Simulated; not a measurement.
# BP (P6_3mc): notebook

Runs on BP. Level: r2SCAN. Tasks: single point, equation of state.

All numbers are computed with an electronic-structure code; they aren't measurements. Logs are shortened: lines on timing, memory, paths and dates and some standing lists are left out, and cuts for length are marked.

### Step 1. Starting point

The structure is hexagonal, space group P6_3mc (No. 186). The conventional cell has a = 3.188 Å, b = 3.188 Å, c = 5.290 Å, α = 90.00°, β = 90.00°, γ = 120.00°. P (site symmetry 3m) has 4 B at 1.96 to 1.98 Å as nearest neighbours. B (site symmetry 3m) is surrounded by 4 P at 1.96 to 1.98 Å.

Measurements of this composition are mostly on another form, of space group No. 216.

### Step 2. Single point, r2SCAN, 10.94 Å³/atom (volume scaled by 0.94)

Input file input.yaml:

```yaml
crystal:
  lattice:
    - [3.1232297073, 0.0, 0.0]
    - [-1.5616148537, 2.7047962685, 0.0]
    - [0.0, 0.0, 5.1820825441]
  atoms:
    - { symbol: P, position: [0.3333333333, 0.6666666667, 0.37459266] }
    - { symbol: P, position: [0.6666666667, 0.3333333333, 0.87459266] }
    - { symbol: B, position: [0.3333333333, 0.6666666667, 0.00040734] }
    - { symbol: B, position: [0.6666666667, 0.3333333333, 0.50040734] }
hamiltonian:
  xc: r2scan
  pseudopotentials: { kind: paw }
kpoints:
  mp_grid: { grid: [10, 10, 5] }
scf:
  occupations: { method: fermi_dirac, width: 0.05 }
output:
  forces: true
  stress: true
  eigenvalues: true
```

Potentials or basis: built-in PAW.

On the command line:

```sh
$ dft run input.yaml --threads 2 --pin off --max-ram 5632MiB --backend cpu --events-out ev --progress --plain --runs-dir out
```

What it wrote:

```text
Warning: RAYON_NUM_THREADS=2 ignored (pool sized by the plan → 2); use --threads N
Engine: dft, x86_64-unknown-linux-gnu
Pseudopotentials: kind: paw
Pseudopotential: P, paw, valence charge 5, recommended cutoff 500 eV (meta_gga), P.paw
Pseudopotential: B, paw, valence charge 3, recommended cutoff 500 eV (meta_gga), B.paw
Functional definition: r2SCAN
  parameter k0 = 0.174
  parameter k1 = 0.065
  parameter a1 = 4.9479
  exchange = r2scan_x(k0 = k0, k1 = k1, a1 = a1)
  correlation = r2scan_c
Crystal: 4 atoms, lattice volume = 43.777 Å³
Basis set: ecut = 500 eV, 1099 PW (Γ), exchange–correlation on 96×96×160 points (64 copies of the dense FFT grid, shifted against one another)
Bands: 12, of which v1, the nominal top of the filled ones, is band 8 counted from 1 (7 counted from 0)
Symmetry: 12 space group operations
Space group: P63mc (ITA 186), of the structure as read, at distance tolerance 3.5e-5 Å
k-points: 42 of 500 (time reversal used)
Non-local potential: P, projectors of the file, l = 0: 2, l = 1: 2, l = 2: 2
Non-local potential: B, projectors of the file, l = 0: 2, l = 1: 2, l = 2: 1
PAW form: soft (Blöchl's): semilocal exchange-correlation on the pseudo side does not see the compensation charge
PAW frozen core: P, regenerated for the run's functional (the file was generated under x = pbe(κ = 0.804, μ = 0.2195149727645171), c = pbe(β = 0.06672455060314922))
PAW frozen core: B, regenerated for the run's functional (the file was generated under x = pbe(κ = 0.804, μ = 0.2195149727645171), c = pbe(β = 0.06672455060314922))
PAW one-centre angular grid: P, 302 points (default); XC on 160 Gauss nodes
PAW one-centre angular grid: B, 302 points (default); XC on 160 Gauss nodes
Initial density: superposition of atomic densities (neutral atoms: chi_scale 0, normalization atom), corrected by the library's trained network
Initial wavefunctions: pseudopotential atomic-orbital guess
Functional: x = r2scan, c = r2scan; τ floored in thin density (d = 2e-4 eV/Å³)
SCF iter   1: F=—  HF=-1833.131245 eV  |F-HF|=—  |Δ(HF+E_count)|=         —  Δρ=4.45e-3  dr2=4.32e-3  dr2_τ=3.17e-1  ethr=1.77e-3  ⟨swp⟩=6.1  Hψ=3723  notcnv=0
preconditioner: auto → none  [insulator: Δε(μ)=1.030 eV  Ē_g=11.762 eV  σ=0.050 eV  W_gap=1.00  n_scr=2 (ndim 8)  ℏωp=22.4 eV  f_vac=0.000  D(μ)=0.00/eV (n_scr^D=0)  ε∞_Penn≈4.6]
SCF iter   2: F=—  HF=-1833.212106 eV  |F-HF|=—  |Δ(HF+E_count)|=   8.09e-2  Δρ=3.11e-3  dr2=1.93e-3  dr2_τ=6.79e-5  ethr=2.70e-5  ⟨swp⟩=2.3  Hψ=1360  notcnv=0
SCF iter   3: F=—  HF=-1833.212327 eV  |F-HF|=—  |Δ(HF+E_count)|=   2.21e-4  Δρ=1.14e-3  dr2=3.48e-4  dr2_τ=2.48e-5  ethr=1.21e-5  ⟨swp⟩=2.5  Hψ=862  notcnv=0
SCF iter   4: F=—  HF=-1833.212353 eV  |F-HF|=—  |Δ(HF+E_count)|=   2.66e-5  Δρ=2.59e-4  dr2=1.29e-5  dr2_τ=5.56e-7  ethr=2.18e-6  ⟨swp⟩=2.8  Hψ=877  notcnv=0
SCF iter   5: F=—  HF=-1833.212358 eV  |F-HF|=—  |Δ(HF+E_count)|=   4.82e-6  Δρ=5.65e-5  dr2=5.88e-7  dr2_τ=3.66e-8  ethr=8.06e-8  ⟨swp⟩=1.9  Hψ=720  notcnv=0
SCF iter   6: F=-1833.212359 eV  HF=-1833.212359 eV  |F-HF|=4.56e-9  |Δ(HF+E_count)|=   5.50e-7  Δρ=4.85e-6  dr2=4.10e-9  dr2_τ=3.47e-10  ethr=6.25e-10  ⟨swp⟩=7.0  Hψ=2733  notcnv=0
SCF 1 converged in 6 iterations: F = -1833.212359 eV  dr2 = 4.10e-9
SCF converged after 6 iterations
Free energy (F): -1833.212359 eV
Harris-Foulkes:  -1833.212359 eV  (|F-HF|=4.56e-9)
Internal energy: -1833.212358 eV  (E = F + TS)
E sigma→0 (E₀):  -1833.212358 eV
Entropy (-TS):   -0.000000 eV (-0.000 meV/atom)
Fermi energy:    11.017241 eV
--- Per-component energies (eV) ---
  E_band       = 48.584125
  E_kinetic    = 249.769906
  E_local      = -125.971562  (includes V_loc(G=0)·N_el)
  E_nonlocal   = 89.254837
  E_hartree    = 33.263560
  E_xc         = -184.436656
  E_vxc        = -219.475513  (∫ρ·V_xc dr)
  E_paw        = -1312.043741  (= ΣΔE_a)
  E_vpaw       = -21.529321  (= ΣTr[D̂ρ^β])
  E_aug_tail   = -0.000002  (compensation charges beyond the density's cutoff)
  E_vtau       = 10.008735  (kinetic-family band-sum trace: ∫τ·v_τ [+ j·A + Jᵃ·Aᵃ] dr)
  E_ewald      = -582.830131
  E_core_change = -0.218568  (= ΣΔE_core)
  E_smearing   = -0.000000  (= −TS)
  E_closure    = -0.000000  (closes the sum)
  Σ components = -1833.212359   (vs F -1833.212359, Δ=0.00e0)
--- Forces (eV/Å), atoms counted from 1 ---
  atom   1  P      0.00000000    -0.00000000    -0.04279458
  atom   2  P     -0.00000000     0.00000000    -0.04279458
  atom   3  B      0.00000000     0.00000000     0.04280405
  atom   4  B      0.00000000    -0.00000000     0.04280405
  max |Σ_I F_I| component: 1.89e-5 eV/Å
--- Stress (GPa, compression-positive) ---
       12.265690      -0.000000       0.000000
       -0.000000      12.265690       0.000000
        0.000000       0.000000      12.558856
  P = ⅓ Tr σ = 12.3634 GPa (123.634 kbar)
--- Band table (eV; the first three rows and the last of 42) ---
  k-point 0: bands = ["-6.7557", "-3.1105", "0.1264", "8.1300", "8.1300", "10.0052", "10.5127", "10.5127", "13.4396", "13.4396", "13.9801", "14.3753"]
  k-point 1: bands = ["-6.5602", "-3.8764", "1.2477", "8.2870", "8.2870", "8.5927", "10.1467", "10.1467", "13.7731", "13.7731", "14.4623", "14.5559"]
  k-point 2: bands = ["-5.9808", "-5.0474", "3.4625", "6.0397", "8.7392", "8.7392", "9.4181", "9.4181", "14.5194", "14.5194", "14.6813", "14.8534"]
  k-point 41: bands = ["-1.9188", "-1.4690", "0.8570", "1.2990", "3.0948", "3.9203", "6.7929", "7.2847", "14.0943", "14.2338", "14.9307", "17.0501"]
```

Run time: 3.7 s. Hardware: 2 threads of Intel Xeon at 2.70GHz, shared host; peak memory 0.45 GiB.

What came out:

| Item | Value |
| --- | --- |
| Free energy | -1833.2124 eV |
| Pressure | 12.4 GPa |
| Largest force | 0.043 eV/Å |
| Band gap on the k mesh | 1.06 eV, indirect (least direct gap 2.93 eV) |

Caveat: odd divisions of the mesh miss points on the zone boundary, where band edges often lie, so the gap on the mesh can be too wide; the PAW data sets come from PBE, with cores solved anew for the run's functional, which leaves a small shift of forces and pressure.

### Step 3. Single point, r2SCAN, 11.18 Å³/atom (volume scaled by 0.96)

Changes to input.yaml since step 2:

```diff
@@ -2,5 +2,5 @@
   lattice:
-    - [3.1232297073, 0.0, 0.0]
-    - [-1.5616148537, 2.7047962685, 0.0]
-    - [0.0, 0.0, 5.1820825441]
+    - [3.1452250074, 0.0, 0.0]
+    - [-1.5726125038, 2.7238447571, 0.0]
+    - [0.0, 0.0, 5.2185772855]
   atoms:
```

Potentials or basis: built-in PAW.

On the command line:

```sh
$ dft run input.yaml --threads 2 --pin off --max-ram 5632MiB --backend cpu --events-out ev --progress --plain --runs-dir out
```

It took 3.8 s on 2 threads of Intel Xeon at 2.70GHz, shared host; peak memory 0.45 GiB.

Results (log left out):

```yaml
Free_energy: -1833.2714 eV
Pressure: 8.0 GPa
Largest_force: 0.029 eV/Å
Band_gap_on_the_k_mesh: 1.16 eV, indirect (least direct gap 2.92 eV)
```

Caveat: odd divisions of the mesh miss points on the zone boundary, where band edges often lie, so the gap on the mesh can be too wide; the PAW data sets come from PBE, with cores solved anew for the run's functional, which leaves a small shift of forces and pressure.

### Step 4. Single point, r2SCAN, 11.41 Å³/atom (volume scaled by 0.98)

Changes to input.yaml since step 3:

```diff
@@ -2,5 +2,5 @@
   lattice:
-    - [3.1452250074, 0.0, 0.0]
-    - [-1.5726125038, 2.7238447571, 0.0]
-    - [0.0, 0.0, 5.2185772855]
+    - [3.1669168998, 0.0, 0.0]
+    - [-1.58345845, 2.742630487, 0.0]
+    - [0.0, 0.0, 5.254568611]
   atoms:
```

On the command line:

```sh
$ dft run input.yaml --threads 2 --pin off --max-ram 5632MiB --backend cpu --events-out ev --progress --plain --runs-dir out
```

Wall time 4 s (2 threads of Intel Xeon at 2.70GHz, shared host); peak memory 0.45 GiB.

Results (log left out):

```
Free energy            : -1833.3062 eV
Pressure               : 4.0 GPa
Largest force          : 0.016 eV/Å
Band gap on the k mesh : 1.24 eV, indirect (least direct gap 2.91 eV)
```

Caveat: odd divisions of the mesh miss points on the zone boundary, where band edges often lie, so the gap on the mesh can be too wide; the PAW data sets come from PBE, with cores solved anew for the run's functional, which leaves a small shift of forces and pressure.

### Step 5. Single point, r2SCAN, 11.64 Å³/atom

Changes to input.yaml since step 4:

```diff
@@ -2,5 +2,5 @@
   lattice:
-    - [3.1669168998, 0.0, 0.0]
-    - [-1.58345845, 2.742630487, 0.0]
-    - [0.0, 0.0, 5.254568611]
+    - [3.1883156361, 0.0, 0.0]
+    - [-1.5941578181, 2.7611623362, 0.0]
+    - [0.0, 0.0, 5.29007353]
   atoms:
```

On the command line:

```sh
$ dft run input.yaml --threads 2 --pin off --max-ram 5632MiB --backend cpu --events-out ev --progress --plain --runs-dir out
```

Wall time 4.1 s (2 threads of Intel Xeon at 2.70GHz, shared host); peak memory 0.45 GiB.

The run converged. Its results:

| Quantity | Value |
| --- | --- |
| Free energy | -1833.3191 eV |
| Pressure | 0.4 GPa |
| Largest force | 0.004 eV/Å |
| Band gap on the k mesh | 1.33 eV, indirect (least direct gap 2.90 eV) |

Caveat: odd divisions of the mesh miss points on the zone boundary, where band edges often lie, so the gap on the mesh can be too wide; the PAW data sets come from PBE, with cores solved anew for the run's functional, which leaves a small shift of forces and pressure.

### Step 6. Single point, r2SCAN, 11.88 Å³/atom (volume scaled by 1.02)

Changes to input.yaml since step 5:

```diff
@@ -2,5 +2,5 @@
   lattice:
-    - [3.1883156361, 0.0, 0.0]
-    - [-1.5941578181, 2.7611623362, 0.0]
-    - [0.0, 0.0, 5.29007353]
+    - [3.2094309245, 0.0, 0.0]
+    - [-1.6047154623, 2.7794487124, 0.0]
+    - [0.0, 0.0, 5.3251081505]
   atoms:
```

Potentials or basis: built-in PAW.

On the command line:

```sh
$ dft run input.yaml --threads 2 --pin off --max-ram 5632MiB --backend cpu --events-out ev --progress --plain --runs-dir out
```

It took 4.2 s on 2 threads of Intel Xeon at 2.70GHz, shared host; peak memory 0.45 GiB.

Results (log left out):

* Free energy: -1833.3121 eV
* Pressure: -2.8 GPa
* Largest force: 0.008 eV/Å
* Band gap on the k mesh: 1.39 eV, indirect (least direct gap 2.90 eV)

Caveat: odd divisions of the mesh miss points on the zone boundary, where band edges often lie, so the gap on the mesh can be too wide; the PAW data sets come from PBE, with cores solved anew for the run's functional, which leaves a small shift of forces and pressure.

### Step 7. Single point, r2SCAN, 12.11 Å³/atom (volume scaled by 1.04)

Changes to input.yaml since step 6:

```diff
@@ -2,5 +2,5 @@
   lattice:
-    - [3.2094309245, 0.0, 0.0]
-    - [-1.6047154623, 2.7794487124, 0.0]
-    - [0.0, 0.0, 5.3251081505]
+    - [3.2302719691, 0.0, 0.0]
+    - [-1.6151359846, 2.7974975864, 0.0]
+    - [0.0, 0.0, 5.3596877438]
   atoms:
```

On the command line:

```sh
$ dft run input.yaml --threads 2 --pin off --max-ram 5632MiB --backend cpu --events-out ev --progress --plain --runs-dir out
```

It took 4.5 s on 2 threads of Intel Xeon at 2.70GHz, shared host; peak memory 0.45 GiB.

The run converged. Its results:

| Item | Value |
| --- | --- |
| Free energy | -1833.2869 eV |
| Pressure | -5.8 GPa |
| Largest force | 0.019 eV/Å |
| Band gap on the k mesh | 1.42 eV, indirect (least direct gap 2.89 eV) |

Caveat: odd divisions of the mesh miss points on the zone boundary, where band edges often lie, so the gap on the mesh can be too wide; the PAW data sets come from PBE, with cores solved anew for the run's functional, which leaves a small shift of forces and pressure.

### Step 8. Single point, r2SCAN, 12.34 Å³/atom (volume scaled by 1.06)

Changes to input.yaml since step 7:

```diff
@@ -2,5 +2,5 @@
   lattice:
-    - [3.2302719691, 0.0, 0.0]
-    - [-1.6151359846, 2.7974975864, 0.0]
-    - [0.0, 0.0, 5.3596877438]
+    - [3.2508475045, 0.0, 0.0]
+    - [-1.6254237523, 2.8153165228, 0.0]
+    - [0.0, 0.0, 5.3938268027]
   atoms:
```

On the command line:

```sh
$ dft run input.yaml --threads 2 --pin off --max-ram 5632MiB --backend cpu --events-out ev --progress --plain --runs-dir out
```

Wall time 4.5 s (2 threads of Intel Xeon at 2.70GHz, shared host); peak memory 0.45 GiB.

It converged, with:

* Free energy: -1833.2452 eV
* Pressure: -8.5 GPa
* Largest force: 0.029 eV/Å
* Band gap on the k mesh: 1.45 eV, indirect (least direct gap 2.89 eV)

Caveat: odd divisions of the mesh miss points on the zone boundary, where band edges often lie, so the gap on the mesh can be too wide; the PAW data sets come from PBE, with cores solved anew for the run's functional, which leaves a small shift of forces and pressure.

### Step 9. Equation of state, r2SCAN

Potentials or basis: built-in PAW.

No new run: the results of the series are fitted here.

What came out:

```
Equilibrium volume                        : 11.67 Å³/atom
Bulk modulus at fixed shape and positions : 170 GPa
Pressure derivative of the bulk modulus   : 3.8
```

Energy against volume, from the lowest point:
```
volume (Å³/atom)  energy (meV/atom)
          10.944              26.69
          11.177              11.94
          11.410               3.23
          11.643               0.00
          11.876               1.76
          12.108               8.06
          12.341              18.48
```

Caveat: the cell was scaled at fixed shape and fractional positions, which overstates the stiffness of a crystal with free parameters, most of all of layers and chains; the PAW data sets were made with another functional, which shifts forces and pressure a little.
